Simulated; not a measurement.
# SiAsH (singlet): PBE, r2SCAN, PBE0, B3LYP, wB97M-V, B2PLYP, RKS PBE0, RPA-PBE over displaced geometries, cc-pVTZ, part 2 of 3

Gaussian basis; cc-pVTZ, all electrons in the functionals, frozen cores in the correlation of double hybrids and RPA. The steps go on from the part before.

## Step 9: PBE0, displaced geometry v1

Contents of in.yaml:

```yaml
crystal:
  periodic: [false, false, false]
  atoms:
    - {symbol: Si, position_ang: [-0.015433, -0.009008, 0.207306]}
    - {symbol: As, position_ang: [-0.016266, -0.025151, -1.845747]}
    - {symbol: H, position_ang: [0.031698, 0.034159, 1.638440]}
basis:
  gaussian: {orbitals: cc-pVTZ}
magnetization: {spin_polarized: true, initial_magnetization: 0}
hamiltonian: {xc: {name: PBE0}}
output: {forces: true, orbitals: {seedname: orbitals}}
```

Run with:

```console
$ dft run in.yaml --threads 1 --pin off --events-out ev --progress --plain --max-ram 2393MiB
```

Standard output (excerpt; [...] marks lines left out):

```text
Functional definition: PBE0
  name "PBE0"
  cite "Adamo & Barone, J. Chem. Phys. 110, 6158 (1999) doi:10.1063/1.478522"
  cite "Perdew, Burke & Ernzerhof, Phys. Rev. Lett. 77, 3865 (1996) doi:10.1103/PhysRevLett.77.3865"
  parent pbe
[...]
768 factors; their error is unknown
[...]
mean field -68724.14762920 eV, -2525.5658424729 hartree, gradient 2.7e-5 eV, S^2 0.000000; 2 other end points of the search recorded, 0 dependent functions left out
[...]
reference -68724.14764969 eV, -2525.5658432258 hartree; 24, 24 occupied and 67, 67 virtual orbitals, 768 factors
Total energy: -68724.14764969 eV, -2525.5658432258 hartree
Atom 0 at    -0.015433    -0.009008     0.207306 Å, force    -0.008334    -0.015752    -1.323416 eV/Å
Atom 1 at    -0.016266    -0.025151    -1.845747 Å, force    -0.011081    -0.005725     0.246798 eV/Å
Atom 2 at     0.031698     0.034159     1.638440 Å, force     0.019415     0.021477     1.076618 eV/Å
Dipole moment:     0.005742     0.007000     0.403883 e Å
```

Run time: 6 s. Hardware: 1 thread of Arm Neoverse V1, shared host.

From the report: ⟨S²⟩ of the determinant 0.000 (pure singlet: 0.00).

From charge 0, singlet: +29.3 meV.

Orbitals, density, ELF and potential are computed afterwards from the orbital file.

Frontier orbitals at PBE0/cc-pVTZ (alpha spin), with the share of their density that lies nearest to each atom:

| orbital | energy (eV) | lies on |
| --- | --- | --- |
| HOMO-1 | -6.74 | As2 57 %; Si1 39 % |
| HOMO | -6.74 | As2 57 %; Si1 39 % |
| LUMO | -2.08 | Si1 42 %; As2 40 %; H3 18 % |

ELF in a plane through or near 3 of the atoms.

Ten even steps from ' ' (0.00) to '@' (1.00):
```
                          ............                  
                        ..::------::::::::..            
                      ..--==++++==========--::..        
                    ..::==**##****++++++++++==--..      
              ......::--++**####************++==::      
            --==========++##%%%%##****########**==::    
          --##%%%%%%**++==++##%%##**++++**##%%##**--    
        ..**@@@@@@@@%%==....--####++::::::==%%%%##==..  
        --%%@@@@@@@@@@..--**..==**----++==::##%%##++..  
        ==@@@@@@@@@@@@..####==::++::++--++::**%%##++..  
        ==@@@@@@@@@@@@..##%%==::**::**++**::**%%##++..  
        --%%@@@@@@@@@@::::++..==**--==++==::##%%##++..  
        ::##@@@@@@@@%%++....==####++::::::==%%%%**==    
          --%%%%@@%%**++==++##%%##**++++**##%%##++--    
            --++++==--==++**%%%%##****########**==::    
              ........::==**####************++==::      
                    ..::==++******++++++**++==--..      
                      ..::==++++==========--::..        
                        ..::------::::::::..            
                            ..........                  
```
The map spans 8.9 Å across and 5.2 Å up, centred on the molecule. Atoms in the plane (x, y in Å): Si1 (-0.2, 0.0), As2 (1.8, 0.0), H3 (-1.6, 0.0).

log10 of the density (e/Å³) in the same plane.

Values, 10 rows by 14 columns:
```
-4.0 -4.0 -4.0 -3.7 -3.3 -2.8 -2.6 -2.4 -2.4 -2.4 -2.5 -2.9 -3.3 -3.9
-4.0 -4.0 -3.8 -3.1 -2.6 -2.2 -1.9 -1.7 -1.7 -1.7 -1.8 -2.1 -2.6 -3.3
-4.0 -4.0 -3.3 -2.5 -2.0 -1.6 -1.3 -1.1 -1.1 -1.1 -1.2 -1.6 -2.1 -3.0
-4.0 -3.6 -2.8 -1.8 -1.2 -0.8 -0.7 -0.5 -0.5 -0.4 -0.4 -0.9 -1.6 -2.6
-4.0 -3.3 -2.4 -1.1 -0.3 -0.2  0.7  0.2 -0.2  1.0  1.0 -0.4 -1.2 -2.3
-4.0 -3.3 -2.3 -1.0  0.0  0.0  1.2  0.5 -0.1  1.5  1.6 -0.3 -1.2 -2.3
-4.0 -3.4 -2.5 -1.4 -0.7 -0.5 -0.4 -0.3 -0.3  0.1  0.2 -0.6 -1.4 -2.4
-4.0 -3.8 -3.0 -2.1 -1.6 -1.2 -1.0 -0.8 -0.8 -0.7 -0.7 -1.2 -1.8 -2.8
-4.0 -4.0 -3.5 -2.7 -2.3 -1.8 -1.5 -1.4 -1.3 -1.3 -1.4 -1.7 -2.3 -3.1
-4.0 -4.0 -4.0 -3.4 -3.0 -2.6 -2.3 -2.1 -2.0 -2.1 -2.2 -2.5 -2.9 -3.6
```
The map spans 8.9 Å across and 5.2 Å up, centred on the molecule. Atoms in the plane (x, y in Å): Si1 (-0.2, 0.0), As2 (1.8, 0.0), H3 (-1.6, 0.0).

On the surface of density 0.002 e/bohr³ the electrostatic potential runs from -0.56 V near As2 to 1.35 V near H3.

## Step 10: PBE0, displaced geometry v2

Contents of in.yaml:

```yaml
crystal:
  periodic: [false, false, false]
  atoms:
    - {symbol: Si, position_ang: [0.084376, 0.005225, 0.180664]}
    - {symbol: As, position_ang: [-0.080498, 0.013599, -1.849642]}
    - {symbol: H, position_ang: [-0.003878, -0.018825, 1.668978]}
basis:
  gaussian: {orbitals: cc-pVTZ}
magnetization: {spin_polarized: true, initial_magnetization: 0}
hamiltonian: {xc: {name: PBE0}}
output: {forces: true, orbitals: {seedname: orbitals}}
```

The command is unchanged.

Standard output (excerpt; [...] marks lines left out):

```text
Functional definition: PBE0
  name "PBE0"
  cite "Adamo & Barone, J. Chem. Phys. 110, 6158 (1999) doi:10.1063/1.478522"
  cite "Perdew, Burke & Ernzerhof, Phys. Rev. Lett. 77, 3865 (1996) doi:10.1103/PhysRevLett.77.3865"
  parent pbe
[...]
768 factors; their error is unknown
[...]
mean field -68724.16880454 eV, -2525.5666206521 hartree, gradient 3.6e-5 eV, S^2 0.000000; 3 other end points of the search recorded, 0 dependent functions left out
[...]
reference -68724.16882521 eV, -2525.5666214119 hartree; 24, 24 occupied and 67, 67 virtual orbitals, 768 factors
Total energy: -68724.16882521 eV, -2525.5666214119 hartree
Atom 0 at     0.084376     0.005225     0.180664 Å, force    -0.104342    -0.012494     0.320962 eV/Å
Atom 1 at    -0.080498     0.013599    -1.849642 Å, force     0.030823     0.005317    -0.241632 eV/Å
Atom 2 at    -0.003878    -0.018825     1.668978 Å, force     0.073519     0.007176    -0.079330 eV/Å
Dipole moment:     0.008379    -0.003658     0.394915 e Å
```

It took 7.5 s on 1 thread of Arm Neoverse V1, shared host.

From the report: ⟨S²⟩ of the determinant 0.000 (pure singlet: 0.00).

From charge 0, singlet: +8.1 meV.

Orbitals, density, ELF and potential are computed afterwards from the orbital file.

Frontier orbitals at PBE0/cc-pVTZ (alpha spin), with the share of their density that lies nearest to each atom:

| orbital | energy (eV) | lies on |
| --- | --- | --- |
| HOMO-1 | -6.78 | As2 57 %; Si1 39 % |
| HOMO | -6.78 | As2 57 %; Si1 39 % |
| LUMO | -2.19 | Si1 41 %; As2 40 %; H3 18 % |

ELF in a plane through or near 3 of the atoms.

Ten even steps from ' ' (0.00) to '@' (1.00):
```
                          ..........                    
                        ..::------::::......            
                      ..--==++++====--------::..        
                    ..--++**##****++++++++++==::..      
            ....::::--==++##%%####******####**++--..    
            ::--==----==**##%%%%##****########**==::    
          ::##%%%%##**++++++##%%##******##%%%%##**--    
        ..**@@@@@@@@%%==....--####**------**%%%%##==    
        --%%@@@@@@@@@@::::++::==**==--==--::##%%##++..  
        ++@@@@@@@@@@@@..**##++::**::++****::**%%##**..  
        ++@@@@@@@@@@@@..==%%--::**::++==++::**%%##++..  
        ==%%@@@@@@@@@@==  ....**##----++==::##%%##++..  
        ::##@@@@@@@@%%**::::**%%##**::::--++%%##**==    
          ==%%%%%%%%**====++%%%%####++++**######++--    
            ==++++==----==**######****######**++--..    
            ..::::::::::==++####********####++==::..    
                      ..::==****++++++++++++--::..      
                        ..::==========------..          
                          ..::::::::::......            
                                ..                      
```
The map spans 8.9 Å across and 5.4 Å up, centred on the molecule. Atoms in the plane (x, y in Å): Si1 (-0.2, 0.1), As2 (1.9, 0.0), H3 (-1.7, 0.0).

On the surface of density 0.002 e/bohr³ the electrostatic potential runs from -0.55 V near As2 to 1.37 V near H3.

## Step 11: B3LYP, charge 0, singlet

Contents of in.yaml:

```yaml
crystal:
  periodic: [false, false, false]
  atoms:
    - {symbol: Si, position_ang: [0.000000, 0.000000, 0.185667]}
    - {symbol: As, position_ang: [0.000000, 0.000000, -1.856233]}
    - {symbol: H, position_ang: [0.000000, 0.000000, 1.670567]}
basis:
  gaussian: {orbitals: cc-pVTZ}
magnetization: {spin_polarized: true, initial_magnetization: 0}
hamiltonian: {xc: {name: B3LYP}}
```

The command is unchanged.

Standard output (excerpt; [...] marks lines left out):

```text
Functional definition: B3LYP
  name "B3LYP"
  cite "Stephens, Devlin, Chabalowski & Frisch, J. Phys. Chem. 98, 11623 (1994) doi:10.1021/j100096a001"
  cite "Becke, Phys. Rev. A 38, 3098 (1988) doi:10.1103/PhysRevA.38.3098"
  cite "Lee, Yang & Parr, Phys. Rev. B 37, 785 (1988) doi:10.1103/PhysRevB.37.785"
  cite "Vosko, Wilk & Nusair, Can. J. Phys. 58, 1200 (1980) doi:10.1139/p80-159"
[...]
752 factors; their error is unknown
[...]
mean field -68736.66741183 eV, -2526.0259359982 hartree, gradient 1.9e-5 eV, S^2 0.000000; 1 other end points of the search recorded, 0 dependent functions left out
reference -68736.66759882 eV, -2526.0259428700 hartree; 24, 24 occupied and 67, 67 virtual orbitals, 752 factors
Total energy: -68736.66759882 eV, -2526.0259428700 hartree
```

It took 4.4 s on 1 thread of Arm Neoverse V1, shared host.

From the report: ⟨S²⟩ of the determinant 0.000 (pure singlet: 0.00).

## Step 12: B3LYP, displaced geometry v1

Contents of in.yaml:

```yaml
crystal:
  periodic: [false, false, false]
  atoms:
    - {symbol: Si, position_ang: [-0.015433, -0.009008, 0.207306]}
    - {symbol: As, position_ang: [-0.016266, -0.025151, -1.845747]}
    - {symbol: H, position_ang: [0.031698, 0.034159, 1.638440]}
basis:
  gaussian: {orbitals: cc-pVTZ}
magnetization: {spin_polarized: true, initial_magnetization: 0}
hamiltonian: {xc: {name: B3LYP}}
```

Same command.

Standard output (excerpt; [...] marks lines left out):

```text
Functional definition: B3LYP
  name "B3LYP"
  cite "Stephens, Devlin, Chabalowski & Frisch, J. Phys. Chem. 98, 11623 (1994) doi:10.1021/j100096a001"
  cite "Becke, Phys. Rev. A 38, 3098 (1988) doi:10.1103/PhysRevA.38.3098"
  cite "Lee, Yang & Parr, Phys. Rev. B 37, 785 (1988) doi:10.1103/PhysRevB.37.785"
  cite "Vosko, Wilk & Nusair, Can. J. Phys. 58, 1200 (1980) doi:10.1139/p80-159"
[...]
752 factors; their error is unknown
[...]
mean field -68736.64553471 eV, -2526.0251320290 hartree, gradient 4.5e-5 eV, S^2 0.000000; 1 other end points of the search recorded, 0 dependent functions left out
reference -68736.64572059 eV, -2526.0251388599 hartree; 24, 24 occupied and 67, 67 virtual orbitals, 752 factors
Total energy: -68736.64572059 eV, -2526.0251388599 hartree
```

Wall time 4.4 s (1 thread of Arm Neoverse V1, shared host).

From the report: ⟨S²⟩ of the determinant 0.000 (pure singlet: 0.00).

From charge 0, singlet: +21.9 meV.

## Step 13: B3LYP, displaced geometry v2

Contents of in.yaml:

```yaml
crystal:
  periodic: [false, false, false]
  atoms:
    - {symbol: Si, position_ang: [0.084376, 0.005225, 0.180664]}
    - {symbol: As, position_ang: [-0.080498, 0.013599, -1.849642]}
    - {symbol: H, position_ang: [-0.003878, -0.018825, 1.668978]}
basis:
  gaussian: {orbitals: cc-pVTZ}
magnetization: {spin_polarized: true, initial_magnetization: 0}
hamiltonian: {xc: {name: B3LYP}}
```

Launched as before.

Standard output (excerpt; [...] marks lines left out):

```text
Functional definition: B3LYP
  name "B3LYP"
  cite "Stephens, Devlin, Chabalowski & Frisch, J. Phys. Chem. 98, 11623 (1994) doi:10.1021/j100096a001"
  cite "Becke, Phys. Rev. A 38, 3098 (1988) doi:10.1103/PhysRevA.38.3098"
  cite "Lee, Yang & Parr, Phys. Rev. B 37, 785 (1988) doi:10.1103/PhysRevB.37.785"
  cite "Vosko, Wilk & Nusair, Can. J. Phys. 58, 1200 (1980) doi:10.1139/p80-159"
[...]
752 factors; their error is unknown
[...]
mean field -68736.65817951 eV, -2526.0255967168 hartree, gradient 1.0e-5 eV, S^2 0.000000; 1 other end points of the search recorded, 0 dependent functions left out
reference -68736.65836746 eV, -2526.0256036237 hartree; 24, 24 occupied and 67, 67 virtual orbitals, 752 factors
Total energy: -68736.65836746 eV, -2526.0256036237 hartree
```

It took 4.2 s on 1 thread of Arm Neoverse V1, shared host.

From the report: ⟨S²⟩ of the determinant 0.000 (pure singlet: 0.00).

From charge 0, singlet: +9.2 meV.

## Step 14: wB97M-V, charge 0, singlet

Contents of in.yaml:

```yaml
crystal:
  periodic: [false, false, false]
  atoms:
    - {symbol: Si, position_ang: [0.000000, 0.000000, 0.185667]}
    - {symbol: As, position_ang: [0.000000, 0.000000, -1.856233]}
    - {symbol: H, position_ang: [0.000000, 0.000000, 1.670567]}
basis:
  gaussian: {orbitals: cc-pVTZ}
magnetization: {spin_polarized: true, initial_magnetization: 0}
hamiltonian: {xc: {name: wB97M-V}}
output: {forces: true, orbitals: {seedname: orbitals}}
```

The command is unchanged.

Standard output (excerpt; [...] marks lines left out):

```text
Functional definition: wB97M-V
  name "wB97M-V"
  cite "Mardirossian & Head-Gordon, J. Chem. Phys. 144, 214110 (2016) doi:10.1063/1.4952647"
  cite "Becke, J. Chem. Phys. 107, 8554 (1997) doi:10.1063/1.475007"
  cite "Vydrov & Van Voorhis, J. Chem. Phys. 133, 244103 (2010) doi:10.1063/1.3521275"
  # Of w^i u^j: cxij and so on, Table III.
[...]
  gx(w, u) = 1 - cx + cx01*u + cx10*w
[...]
reference -68730.85424057 eV, -2525.8123058947 hartree; 24, 24 occupied and 67, 67 virtual orbitals, 736 factors
Total energy: -68730.85424057 eV, -2525.8123058947 hartree
Atom 0 at     0.000000     0.000000     0.185667 Å, force     0.000000     0.000000    -0.171367 eV/Å
Atom 1 at     0.000000     0.000000    -1.856233 Å, force    -0.000000    -0.000000     0.338261 eV/Å
Atom 2 at     0.000000     0.000000     1.670567 Å, force    -0.000000    -0.000000    -0.166894 eV/Å
Dipole moment:    -0.000000    -0.000000     0.431943 e Å
```

It took 25 s on 1 thread of Arm Neoverse V1, shared host.

From the report: ⟨S²⟩ of the determinant 0.000 (pure singlet: 0.00).

## Step 15: wB97M-V, displaced geometry v1

Contents of in.yaml:

```yaml
crystal:
  periodic: [false, false, false]
  atoms:
    - {symbol: Si, position_ang: [-0.015433, -0.009008, 0.207306]}
    - {symbol: As, position_ang: [-0.016266, -0.025151, -1.845747]}
    - {symbol: H, position_ang: [0.031698, 0.034159, 1.638440]}
basis:
  gaussian: {orbitals: cc-pVTZ}
magnetization: {spin_polarized: true, initial_magnetization: 0}
hamiltonian: {xc: {name: wB97M-V}}
output: {forces: true, orbitals: {seedname: orbitals}}
```

The command is unchanged.

Standard output (excerpt; [...] marks lines left out):

```text
Functional definition: wB97M-V
  name "wB97M-V"
  cite "Mardirossian & Head-Gordon, J. Chem. Phys. 144, 214110 (2016) doi:10.1063/1.4952647"
  cite "Becke, J. Chem. Phys. 107, 8554 (1997) doi:10.1063/1.475007"
  cite "Vydrov & Van Voorhis, J. Chem. Phys. 133, 244103 (2010) doi:10.1063/1.3521275"
  # Of w^i u^j: cxij and so on, Table III.
[...]
  gx(w, u) = 1 - cx + cx01*u + cx10*w
[...]
reference -68730.83049610 eV, -2525.8114333014 hartree; 24, 24 occupied and 67, 67 virtual orbitals, 736 factors
Total energy: -68730.83049610 eV, -2525.8114333014 hartree
Atom 0 at    -0.015433    -0.009008     0.207306 Å, force    -0.003516    -0.014104    -1.541639 eV/Å
Atom 1 at    -0.016266    -0.025151    -1.845747 Å, force    -0.010298    -0.002039     0.662065 eV/Å
Atom 2 at     0.031698     0.034159     1.638440 Å, force     0.013814     0.016142     0.879574 eV/Å
Dipole moment:     0.005537     0.007136     0.440330 e Å
```

Run time: 25 s. Hardware: 1 thread of Arm Neoverse V1, shared host.

From the report: ⟨S²⟩ of the determinant 0.000 (pure singlet: 0.00).

From charge 0, singlet: +23.7 meV.

## Step 16: wB97M-V, displaced geometry v2

Contents of in.yaml:

```yaml
crystal:
  periodic: [false, false, false]
  atoms:
    - {symbol: Si, position_ang: [0.084376, 0.005225, 0.180664]}
    - {symbol: As, position_ang: [-0.080498, 0.013599, -1.849642]}
    - {symbol: H, position_ang: [-0.003878, -0.018825, 1.668978]}
basis:
  gaussian: {orbitals: cc-pVTZ}
magnetization: {spin_polarized: true, initial_magnetization: 0}
hamiltonian: {xc: {name: wB97M-V}}
output: {forces: true, orbitals: {seedname: orbitals}}
```

Same command.

Standard output (excerpt; [...] marks lines left out):

```text
Functional definition: wB97M-V
  name "wB97M-V"
  cite "Mardirossian & Head-Gordon, J. Chem. Phys. 144, 214110 (2016) doi:10.1063/1.4952647"
  cite "Becke, J. Chem. Phys. 107, 8554 (1997) doi:10.1063/1.475007"
  cite "Vydrov & Van Voorhis, J. Chem. Phys. 133, 244103 (2010) doi:10.1063/1.3521275"
  # Of w^i u^j: cxij and so on, Table III.
[...]
  gx(w, u) = 1 - cx + cx01*u + cx10*w
[...]
reference -68730.84735892 eV, -2525.8120529988 hartree; 24, 24 occupied and 67, 67 virtual orbitals, 736 factors
Total energy: -68730.84735892 eV, -2525.8120529988 hartree
Atom 0 at     0.084376     0.005225     0.180664 Å, force    -0.141492    -0.013250     0.102044 eV/Å
Atom 1 at    -0.080498     0.013599    -1.849642 Å, force     0.060930     0.003365     0.167333 eV/Å
Atom 2 at    -0.003878    -0.018825     1.668978 Å, force     0.080562     0.009885    -0.269377 eV/Å
Dipole moment:     0.012187    -0.003703     0.428385 e Å
```

Run time: 26 s. Hardware: 1 thread of Arm Neoverse V1, shared host.

From the report: ⟨S²⟩ of the determinant 0.000 (pure singlet: 0.00).

From charge 0, singlet: +6.9 meV.

(Part 2 of 3 ends here.)
